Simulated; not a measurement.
# K3CrO8: one candidate structure, part 2 of 3

Where does K3CrO8 go from the start given, structure reported for this formula (I-42m, No. 121)?

DFT PBE, scalar-relativistic, plane waves, PAW. The steps go on from the part before.

### Step 3. Relaxing cell and atoms

Contents of input.yaml:

```yaml
crystal:
  lattice:
    - [-3.347, 3.347, 3.7868]
    - [3.347, -3.347, 3.7868]
    - [3.347, 3.347, -3.7868]
  atoms:
    - { symbol: K, position: [0.5, 0.5, 0.0] }
    - { symbol: K, position: [0.75, 0.25, 0.5] }
    - { symbol: K, position: [0.25, 0.75, 0.5] }
    - { symbol: Cr, position: [0.0, 0.0, 0.0], spin: 1.04 }
    - { symbol: O, position: [0.31733, 0.31733, 0.26966] }
    - { symbol: O, position: [0.68267, 0.95233, 0.0] }
    - { symbol: O, position: [0.04767, 0.04767, 0.73034] }
    - { symbol: O, position: [0.95233, 0.68267, 0.0] }
    - { symbol: O, position: [0.21971, 0.21971, 0.41322] }
    - { symbol: O, position: [0.78029, 0.19351, 0.0] }
    - { symbol: O, position: [0.80649, 0.80649, 0.58678] }
    - { symbol: O, position: [0.19351, 0.78029, 0.0] }
basis:
  ecutwfc: 420
kpoints:
  mp_grid: { grid: [6, 6, 6] }
hamiltonian:
  xc: pbe
scf:
  occupations: { method: gaussian, width: 0.02 }
output:
  forces: true
  stress: true
  eigenvalues: true
  populations: true
magnetization:
  spin_polarized: true
relax:
  adjacent_minimum: "off"
  f_tol: 0.01
  max_steps: 80
  cell: { stress_tol: 0.05 }
```

Started as:

```console
> dft run input.yaml --threads 1 --pin off --max-ram 2560MiB --backend cpu --events-out ev --progress --plain --runs-dir out
```

Log:

```text
Warning: RAYON_NUM_THREADS=1 ignored (pool sized by the plan → 1); use --threads N
Engine: dft, aarch64-unknown-linux-gnu
Pseudopotentials: kind: paw
Pseudopotential: K, paw, valence charge 9, recommended cutoff 420 eV (normal), K.paw
Pseudopotential: Cr, paw, valence charge 14, recommended cutoff 420 eV (normal), Cr.paw
Pseudopotential: O, paw, valence charge 6, recommended cutoff 420 eV (normal), O.paw
Functional definition: PBE
  parameter kappa = 0.804
  parameter beta = 0.06672455060314922
  exchange = pbe_x(kappa = kappa, mu = beta*pi^2/3)
  correlation = pbe_c(beta = beta)
Crystal: 12 atoms, lattice volume = 169.685 Å³
Basis set: ecut = 420 eV, 3293 PW (Γ), exchange–correlation on 90×90×90 points (8 copies of the dense FFT grid, shifted against one another)
Bands: 58, of which v1, the nominal top of the filled ones, is band 45 counted from 1 (44 counted from 0)
Symmetry: 8 space group operations
Space group: I-42m (ITA 121), of the structure as read, at distance tolerance 5.5e-5 Å
Magnetic group: BNS 121.327 (UNI 987), of the structure as read, at distance tolerance 5.5e-5 Å
k-points: 30 of 216 (time reversal used)
Non-local potential: K, projectors of the file, l = 0: 3, l = 1: 2, l = 2: 2
Non-local potential: Cr, projectors of the file, l = 0: 3, l = 1: 2, l = 2: 3, l = 3: 1
Non-local potential: O, projectors of the file, l = 0: 2, l = 1: 2, l = 2: 1
PAW form: soft (Blöchl's): semilocal exchange-correlation on the pseudo side does not see the compensation charge
PAW one-centre angular grid: K, 110 points (default); XC on 64 Gauss nodes
PAW one-centre angular grid: Cr, 590 points (default); XC on 64 Gauss nodes
PAW one-centre angular grid: O, 110 points (default); XC on 64 Gauss nodes
Initial density: superposition of atomic densities (chi_scale 0.1, normalization cell, long waves kept (reshape's long-wave potential 0.03 eV rms))
Starting moments: Σ|m| = 1.04 μB on 1 of 12 sites
Initial wavefunctions: pseudopotential atomic-orbital guess
Functional: x = pbe(κ = 0.804, μ = 0.2195149727645171), c = pbe(β = 0.06672455060314922)
SCF iter   1: F=—  HF=-12531.704207 eV  |F-HF|=—  |Δ(HF+E_count)|=         —  Δρ=5.70e-2 (↑5.70e-2 ↓5.59e-2)  dr2=1.74e1  dr2_m=2.34e-1  M=1.000 μB ∫|m|=1.221 μB  β_m=0.30  ethr=3.10e-3  ⟨swp⟩=7.7  Hψ=14249  notcnv=0  defer=5
Mixer restart at iter 1: flushing history
preconditioner: auto → Resta (q_TF=auto, 2.450 Å⁻¹)  ε∞=4.2  [insulator: Δε(μ)=0.868 eV  Ē_g=13.895 eV  σ=0.020 eV  W_gap=1.00  n_scr=42 (ndim 8)  ℏωp=24.7 eV  f_vac=0.000  D(μ)=0.00/eV (n_scr^D=0)  ε∞_Penn≈4.2]
spin=Collinear: Resta preconditioning applied to the charge; magnetization (m = ρ↑ − ρ↓) channel mixes plain (no charge-response kernel on spin).
SCF iter   2: F=—  HF=-12527.547234 eV  |F-HF|=—  |Δ(HF+E_count)|=    4.16e0  Δρ=3.81e-2 (↑3.81e-2 ↓3.70e-2)  dr2=6.90e0  dr2_m=1.35e-1  M=1.000 μB ∫|m|=1.250 μB  β_m=0.55  ethr=3.10e-3  ⟨swp⟩=2.9  Hψ=6392  notcnv=0  defer=508
SCF iter   3: F=—  HF=-12524.772407 eV  |F-HF|=—  |Δ(HF+E_count)|=    2.77e0  Δρ=9.23e-3 (↑9.23e-3 ↓9.05e-3)  dr2=4.67e-1  dr2_m=8.90e-3  M=1.000 μB ∫|m|=1.332 μB  β_m=0.61  ethr=3.10e-3  ⟨swp⟩=3.3  Hψ=6463  notcnv=0  defer=508
SCF iter   4: F=—  HF=-12524.685857 eV  |F-HF|=—  |Δ(HF+E_count)|=   8.66e-2  Δρ=5.13e-3 (↑5.13e-3 ↓5.03e-3)  dr2=1.52e-1  dr2_m=1.06e-3  M=1.000 μB ∫|m|=1.364 μB  β_m=0.59  ethr=5.25e-4  ⟨swp⟩=3.0  Hψ=5957  notcnv=0  defer=445
SCF iter   5: F=—  HF=-12524.669429 eV  |F-HF|=—  |Δ(HF+E_count)|=         —  Δρ=2.16e-3 (↑2.16e-3 ↓1.90e-3)  dr2=2.34e-2  dr2_m=1.13e-3  M=1.000 μB ∫|m|=1.407 μB  β_m=0.59  ethr=1.71e-4  ⟨swp⟩=2.1  Hψ=5085  notcnv=0  defer=445
Mixer restart at iter 5: flushing history
SCF iter   6: F=—  HF=-12524.671567 eV  |F-HF|=—  |Δ(HF+E_count)|=   2.14e-3  Δρ=1.23e-3 (↑1.16e-3 ↓1.23e-3)  dr2=8.61e-3  dr2_m=2.94e-4  M=1.000 μB ∫|m|=1.414 μB  β_m=0.69  ethr=2.63e-5  ⟨swp⟩=2.2  Hψ=5065  notcnv=0  defer=445
SCF iter   7: F=—  HF=-12524.672880 eV  |F-HF|=—  |Δ(HF+E_count)|=   1.31e-3  Δρ=9.10e-4 (↑9.10e-4 ↓8.21e-4)  dr2=4.77e-3  dr2_m=1.17e-4  M=1.000 μB ∫|m|=1.422 μB  β_m=0.72  ethr=9.67e-6  ⟨swp⟩=2.0  Hψ=5075  notcnv=0  defer=445
SCF iter   8: F=—  HF=-12524.673320 eV  |F-HF|=—  |Δ(HF+E_count)|=   4.40e-4  Δρ=1.58e-4 (↑1.47e-4 ↓1.58e-4)  dr2=1.86e-4  dr2_m=3.45e-7  M=1.000 μB ∫|m|=1.429 μB  β_m=0.84  ethr=5.36e-6  ⟨swp⟩=2.0  Hψ=5075  notcnv=0  defer=445
SCF iter   9: F=—  HF=-12524.673443 eV  |F-HF|=—  |Δ(HF+E_count)|=   1.23e-4  Δρ=1.48e-4 (↑1.48e-4 ↓1.22e-4)  dr2=1.03e-4  dr2_m=4.54e-7  M=1.000 μB ∫|m|=1.430 μB  β_m=0.68  ethr=2.09e-7  ⟨swp⟩=2.0  Hψ=6423  notcnv=0  defer=445
SCF iter  10: F=—  HF=-12524.673442 eV  |F-HF|=—  |Δ(HF+E_count)|=   1.02e-6  Δρ=4.15e-5 (↑4.15e-5 ↓2.74e-5)  dr2=1.02e-5  dr2_m=1.41e-7  M=1.000 μB ∫|m|=1.430 μB  β_m=0.71  ethr=1.15e-7  ⟨swp⟩=2.0  Hψ=6114  notcnv=0  defer=445
SCF iter  11: F=—  HF=-12524.673424 eV  |F-HF|=—  |Δ(HF+E_count)|=   1.74e-5  Δρ=1.72e-5 (↑1.67e-5 ↓1.72e-5)  dr2=2.46e-6  dr2_m=2.16e-9  M=1.000 μB ∫|m|=1.430 μB  β_m=0.78  ethr=1.15e-8  ⟨swp⟩=2.0  Hψ=6096  notcnv=0  defer=445
SCF iter  12: F=—  HF=-12524.673425 eV  |F-HF|=—  |Δ(HF+E_count)|=   9.46e-7  Δρ=9.43e-6 (↑8.84e-6 ↓9.43e-6)  dr2=6.48e-7  dr2_m=5.15e-10  M=1.000 μB ∫|m|=1.430 μB  β_m=0.85  ethr=2.77e-9  ⟨swp⟩=2.4  Hψ=5597  notcnv=0  defer=445
SCF iter  13: F=—  HF=-12524.673425 eV  |F-HF|=—  |Δ(HF+E_count)|=   1.07e-7  Δρ=2.62e-6 (↑2.62e-6 ↓1.79e-6)  dr2=4.51e-8  dr2_m=3.36e-10  M=1.000 μB ∫|m|=1.430 μB  β_m=0.93  ethr=7.28e-10  ⟨swp⟩=2.0  Hψ=6042  notcnv=0  defer=445
SCF iter  14: F=-12524.673425 eV  HF=-12524.673425 eV  |F-HF|=3.93e-9  |Δ(HF+E_count)|=   5.46e-9  Δρ=8.76e-7 (↑8.76e-7 ↓6.30e-7)  dr2=5.34e-9  dr2_m=2.93e-11  M=1.000 μB ∫|m|=1.430 μB  ethr=5.07e-11  ⟨swp⟩=11.6  Hψ=15111  notcnv=0
SCF 1 converged in 14 iterations: F = -12524.673425 eV  dr2 = 5.34e-9
relax step   1: F+E_penalty+E_count = -12524.67342534 eV  Δ(F+E_penalty+E_count) = +0.000e0 eV  max|allowed force component| = 2.691e-1 eV/Å  Δτ_max = 0.0000 Å  P = +1.783 GPa  Ω = 169.685 Å³  (14 SCF iters, dr2 threshold 1.00e-7 eV, accepted)
[... from here on, the SCF cycles and remarks between the steps are left out ...]
relax step   2: F+E_penalty+E_count = -12524.67180851 eV  Δ(F+E_penalty+E_count) = +1.617e-3 eV  max|allowed force component| = 8.331e-2 eV/Å  Δτ_max = 0.0510 Å  P = -0.807 GPa  Ω = 183.230 Å³  energy of the carried Pulay correction = -4.838e-2 eV  (10 SCF iters, dr2 threshold 1.20e-6 eV, accepted)
relax step   3: F+E_penalty+E_count = -12524.70883194 eV  Δ(F+E_penalty+E_count) = -3.702e-2 eV  max|allowed force component| = 6.258e-2 eV/Å  Δτ_max = 0.0200 Å  P = -0.036 GPa  Ω = 178.799 Å³  energy of the carried Pulay correction = -3.297e-2 eV  (8 SCF iters, dr2 threshold 1.20e-6 eV, accepted)
relax step   4: F+E_penalty+E_count = -12524.69331829 eV  Δ(F+E_penalty+E_count) = +1.551e-2 eV  max|allowed force component| = 1.991e-1 eV/Å  Δτ_max = 0.0327 Å  P = -0.624 GPa  Ω = 179.636 Å³  energy of the carried Pulay correction = -3.591e-2 eV  (10 SCF iters, dr2 threshold 2.45e-7 eV, rejected (line search))
relax step   5: F+E_penalty+E_count = -12524.71014139 eV  Δ(F+E_penalty+E_count) = -1.309e-3 eV  max|allowed force component| = 4.055e-2 eV/Å  Δτ_max = 0.0100 Å  P = -0.034 GPa  Ω = 178.668 Å³  energy of the carried Pulay correction = -3.250e-2 eV  (14 SCF iters, accepted)
relax step   6: F+E_penalty+E_count = -12524.71094542 eV  Δ(F+E_penalty+E_count) = -8.040e-4 eV  max|allowed force component| = 1.713e-3 eV/Å  Δτ_max = 0.0034 Å  P = +0.009 GPa  Ω = 178.597 Å³  energy of the carried Pulay correction = -3.225e-2 eV  (6 SCF iters, dr2 threshold 1.17e-7 eV, accepted)
relax step   7: F+E_penalty+E_count = -12524.75003980 eV  Δ(F+E_penalty+E_count) = -3.909e-2 eV  max|allowed force component| = 3.279e-3 eV/Å  Δτ_max = 0.0000 Å  P = +0.373 GPa  Ω = 178.597 Å³  stress off target by 4.10e-1 GPa  SCF on the basis re-selected at this cell (its energy is not comparable with the rows above)  (10 SCF iters)
relax step   8: F+E_penalty+E_count = -12524.74642163 eV  Δ(F+E_penalty+E_count) = +3.618e-3 eV  max|allowed force component| = 3.214e-3 eV/Å  Δτ_max = 0.0050 Å  P = +0.041 GPa  Ω = 180.104 Å³  energy of the carried Pulay correction = -5.603e-3 eV  (9 SCF iters, dr2 threshold 4.21e-7 eV, accepted)
relax step   9: F+E_penalty+E_count = -12524.74582093 eV  Δ(F+E_penalty+E_count) = +6.007e-4 eV  max|allowed force component| = 5.888e-3 eV/Å  Δτ_max = 0.0010 Å  P = +0.016 GPa  Ω = 180.314 Å³  energy of the carried Pulay correction = -6.249e-3 eV  (7 SCF iters, dr2 threshold 8.97e-9 eV, accepted)
relax step  10: F+E_penalty+E_count = -12524.75229848 eV  Δ(F+E_penalty+E_count) = -6.478e-3 eV  max|allowed force component| = 5.644e-3 eV/Å  Δτ_max = 0.0000 Å  P = +0.043 GPa  Ω = 180.314 Å³  stress off target by 5.76e-2 GPa  SCF on the basis re-selected at this cell (its energy is not comparable with the rows above)  (9 SCF iters)
relax step  11: F+E_penalty+E_count = -12524.75160105 eV  Δ(F+E_penalty+E_count) = +6.974e-4 eV  max|allowed force component| = 1.819e-3 eV/Å  Δτ_max = 0.0013 Å  P = +0.003 GPa  Ω = 180.534 Å³  energy of the carried Pulay correction = -7.455e-4 eV  (9 SCF iters, dr2 threshold 8.28e-9 eV, accepted)
relax step  12: F+E_penalty+E_count = -12524.75219650 eV  Δ(F+E_penalty+E_count) = -5.955e-4 eV  max|allowed force component| = 1.772e-3 eV/Å  Δτ_max = 0.0000 Å  P = +0.004 GPa  Ω = 180.534 Å³  stress off target by 5.70e-3 GPa  SCF on the basis re-selected at this cell (its energy is not comparable with the rows above)  (6 SCF iters)
basis re-selected at this cell: Δ(F+E_penalty+E_count) = -5.955e-4 eV, ΔP = +0.001 GPa vs the last step (what re-selecting the basis moved, of the pressure what is left beyond the Pulay correction that the steps carried, after the strain that the cell walked since its last selection, with what the two solves' SCF thresholds leave and, on support functions, any second-order correction that the steps lacked; it is no measure of the basis error at this ecutwfc). This SCF's stress stands 5.70e-3 GPa from its target on what of the cell is left free (relax.cell.stress_tol is 5.00e-2 GPa) and its largest allowed force component is 1.77e-3 eV/Å (relax.f_tol is 1.00e-2 eV/Å): within both
SCF converged after 6 iterations
Magnetization: 1.0000 μB (45.0000 up, 44.0000 down)
Absolute magnetization: 1.4591 μB (∫|ρ↑−ρ↓|, with the PAW one-centre terms)
Spin contamination: 0.0242 ħ² per cell (⟨S²⟩ above its minimum at these occupations)
Per-site moments (μB) at R_I (Å): [(-0.0006965671525098241, 1.167085258003966), (0.0013190324996797552, 1.1187506970377037), (0.0013190324996797302, 1.1187506970377037), (0.9525311978735648, 0.7778473886058976), (-0.021394269340281002, 0.595276920656094), (-0.021394269340281033, 0.5952769206560934), (-0.021394269340280884, 0.5952769206560938), (-0.021394269340280977, 0.5952769206560934), (-0.008604818295514289, 0.595276920656094), (-0.008604818295514285, 0.5952769206560934), (-0.008604818295514323, 0.5952769206560938), (-0.008604818295514223, 0.5952769206560934)]
Free energy (F): -12524.752197 eV
Harris-Foulkes:  -12524.752197 eV  (|F-HF|=5.46e-11)
Internal energy: -12524.752197 eV  (E = F + TS)
E sigma→0 (E₀):  -12524.752197 eV
Fermi energy:    5.866223 eV
--- Per-component energies (eV) ---
  E_band       = -808.584886
  E_kinetic    = 2491.932571
  E_local      = -8000.816945  (includes V_loc(G=0)·N_el)
  E_nonlocal   = 499.029896
  E_hartree    = 3111.205308
  E_xc         = -1132.786708
  E_vxc        = -1422.114376  (∫ρ·V_xc dr)
  E_paw        = -4796.116253  (= ΣΔE_a)
  E_vpaw       = -599.046390  (= ΣTr[D̂ρ^β])
  E_aug_tail   = 0.019274  (compensation charges beyond the density's cutoff)
  E_ewald      = -4697.219339
  E_smearing   = -0.000000  (= −TS)
  E_closure    = -0.000000  (closes the sum)
  Σ components = -12524.752197   (vs F -12524.752197, Δ=0.00e0)
--- Forces (eV/Å), atoms counted from 1 ---
  atom   1  K     -0.00000000     0.00000000    -0.00000000
  atom   2  K     -0.00000000    -0.00000000    -0.00000000
  atom   3  K     -0.00000000     0.00000000     0.00000000
  atom   4  Cr    -0.00000000     0.00000000     0.00000000
  atom   5  O      0.00177162     0.00177162    -0.00022703
  atom   6  O      0.00177162    -0.00177162     0.00022703
  atom   7  O     -0.00177162    -0.00177162    -0.00022703
  atom   8  O     -0.00177162     0.00177162     0.00022703
  atom   9  O     -0.00085615    -0.00085615     0.00040706
  atom  10  O     -0.00085615     0.00085615    -0.00040706
  atom  11  O      0.00085615     0.00085615     0.00040706
  atom  12  O      0.00085615    -0.00085615    -0.00040706
  max |Σ_I F_I| component: 2.23e-17 eV/Å
--- Stress (GPa, compression-positive) ---
        0.003176       0.000000      -0.000000
        0.000000       0.003176       0.000000
        0.000000       0.000000       0.005696
  P = ⅓ Tr σ = 0.0040 GPa (0.040 kbar)
--- Band table (eV; the first three rows and the last of 60) ---
  k-point 0 ↑: bands = ["-68.0223", "-39.4636", "-39.4636", "-39.2214", "-24.3983", "-23.8293", "-23.8069", "-17.3452", "-16.9323", "-16.8809", "-16.8809", "-10.0220", "-9.8901", "-9.8901", "-9.8649", "-7.8764", "-7.8309", "-7.8309", "-7.5197", "-7.3577", "-7.3577", "-7.2717", "-7.2044", "-7.2044", "-1.6813", "-1.3514", "-1.2674", "-0.7829", "-0.7083", "-0.7083", "-0.5923", "-0.2092", "-0.2092", "0.4914", "0.4914", "1.1534", "2.1122", "2.8224", "3.0022", "3.0022", "4.5062", "4.6283", "4.6455", "4.6455", "4.7909", "7.2957", "7.3379", "7.3379", "7.5485", "9.3711", "9.3756", "9.3756", "9.4806", "9.9309", "12.1459", "12.2688", "12.3472", "12.3472"]
[... 3 lines left out ...]
--- Relaxed structure (9 steps of the walk, 8 accepted, 3 SCFs on fresh bases) ---
  F+E_penalty+E_count = -12524.75219650 eV   max|allowed force component| = 1.772e-3 eV/Å   (the final SCF, on the basis selected at the relaxed cell)
  cell:  # Å, volume = 180.5335 Å³
    - [-3.3959664481165723, 3.3959664481165723, 3.9135515767628886]
    - [3.3959664481165723, -3.3959664481165723, 3.9135515767628886]
    - [3.3959664481165723, 3.3959664481165723, -3.9135515767628886]
  atoms:
    - { symbol: K, position: [0.5, 0.5, -6.772259363976473e-19] }
    - { symbol: K, position: [0.75, 0.24999999999999997, 0.49999999999999994] }
    - { symbol: K, position: [0.24999999999999997, 0.75, 0.49999999999999994] }
    - { symbol: Cr, position: [-1.6695100679239835e-19, -1.8820907896729148e-19, 6.714851369528956e-20] }
    - { symbol: O, position: [0.31022701791660223, 0.31022701791660223, 0.2656985131058988] }
    - { symbol: O, position: [0.689772982083398, 0.9554714951892969, 0.0] }
    - { symbol: O, position: [0.04452850481070353, 0.04452850481070353, 0.7343014868941014] }
    - { symbol: O, position: [0.9554714951892969, 0.689772982083398, 0.0] }
    - { symbol: O, position: [0.21985070423299452, 0.21985070423299452, 0.409032444343753] }
    - { symbol: O, position: [0.7801492957670055, 0.18918174011075856, 0.0] }
    - { symbol: O, position: [0.8108182598892415, 0.8108182598892415, 0.5909675556562469] }
    - { symbol: O, position: [0.18918174011075856, 0.7801492957670055, 0.0] }
--- Löwdin populations: 12 sites ---
  site symbol       q [e]    m [muB]
     0      K      8.1674     0.0002
     1      K      8.1760     0.0065
     2      K      8.1760     0.0065
     3     Cr     12.7271     1.0819
     4      O      6.4004    -0.0271
     5      O      6.4004    -0.0271
     6      O      6.4004    -0.0271
     7      O      6.4004    -0.0271
     8      O      6.4303    -0.0047
     9      O      6.4303    -0.0047
    10      O      6.4303    -0.0047
    11      O      6.4303    -0.0047
  spilling = 0.004840 (of n_electrons = 89.000000)
```

Wall time 16 min (1 thread of Arm Neoverse V1, shared host); peak memory 0.85 GiB.

Step by step:

```csv
step,E - E(step 1) (eV/cell),largest force component (eV/Å),pressure (GPa),volume (Å³)
1,0.0000,0.2691,1.78,169.69
2,0.0016,0.0833,-0.81,183.23
3,-0.0354,0.0626,-0.04,178.80
4,-0.0199,0.1991,-0.62,179.64
5,-0.0367,0.0405,-0.03,178.67
6,-0.0375,0.0017,0.01,178.60
7,-0.0766,0.0033,0.37,178.60
8,-0.0730,0.0032,0.04,180.10
9,-0.0724,0.0059,0.02,180.31
10,-0.0789,0.0056,0.04,180.31
11,-0.0782,0.0018,0.00,180.53
12,-0.0788,0.0018,0.00,180.53
```

Step 1 is the start. Steps 7, 10, 12 each repeat the geometry before them on a plane-wave basis chosen anew, so the energy can jump there without any move. Step 4 was tried and not accepted. The walk judges its steps with a correction for the finite basis (Pulay term) that this column leaves out, so accepted steps can climb here and lower ones be refused.

Lengths and angles in the start's conventional setting:

|  | before | after | change |
| --- | --- | --- | --- |
| a (Å) | 6.694 | 6.792 | +1.5 % |
| b (Å) | 6.694 | 6.792 | +1.5 % |
| c (Å) | 7.574 | 7.827 | +3.3 % |
| volume (Å³/atom) | 14.14 | 15.04 | +6.4 % |
| shortest distance (Å) | 1.452 | 1.443 | -0.6 % |
| space group (0.01 Å) | I-42m | I-42m | same |

The run keeps the 8 symmetry operations of the start, so it could not have lowered the symmetry.

Site by site:

```
atom  moment in the atom's sphere (μB)  Löwdin electrons
  K1                              0.00              8.17
  K2                              0.00              8.18
  K3                              0.00              8.18
 Cr4                              0.95             12.73
  O5                             -0.02              6.40
  O6                             -0.02              6.40
  O7                             -0.02              6.40
  O8                             -0.02              6.40
  O9                             -0.01              6.43
 O10                             -0.01              6.43
 O11                             -0.01              6.43
 O12                             -0.01              6.43
```

The Löwdin counts miss 0.43 of the 89 electrons, which the atomic orbitals do not span, so they are no charges.

(Continued in part 3 of 3.)
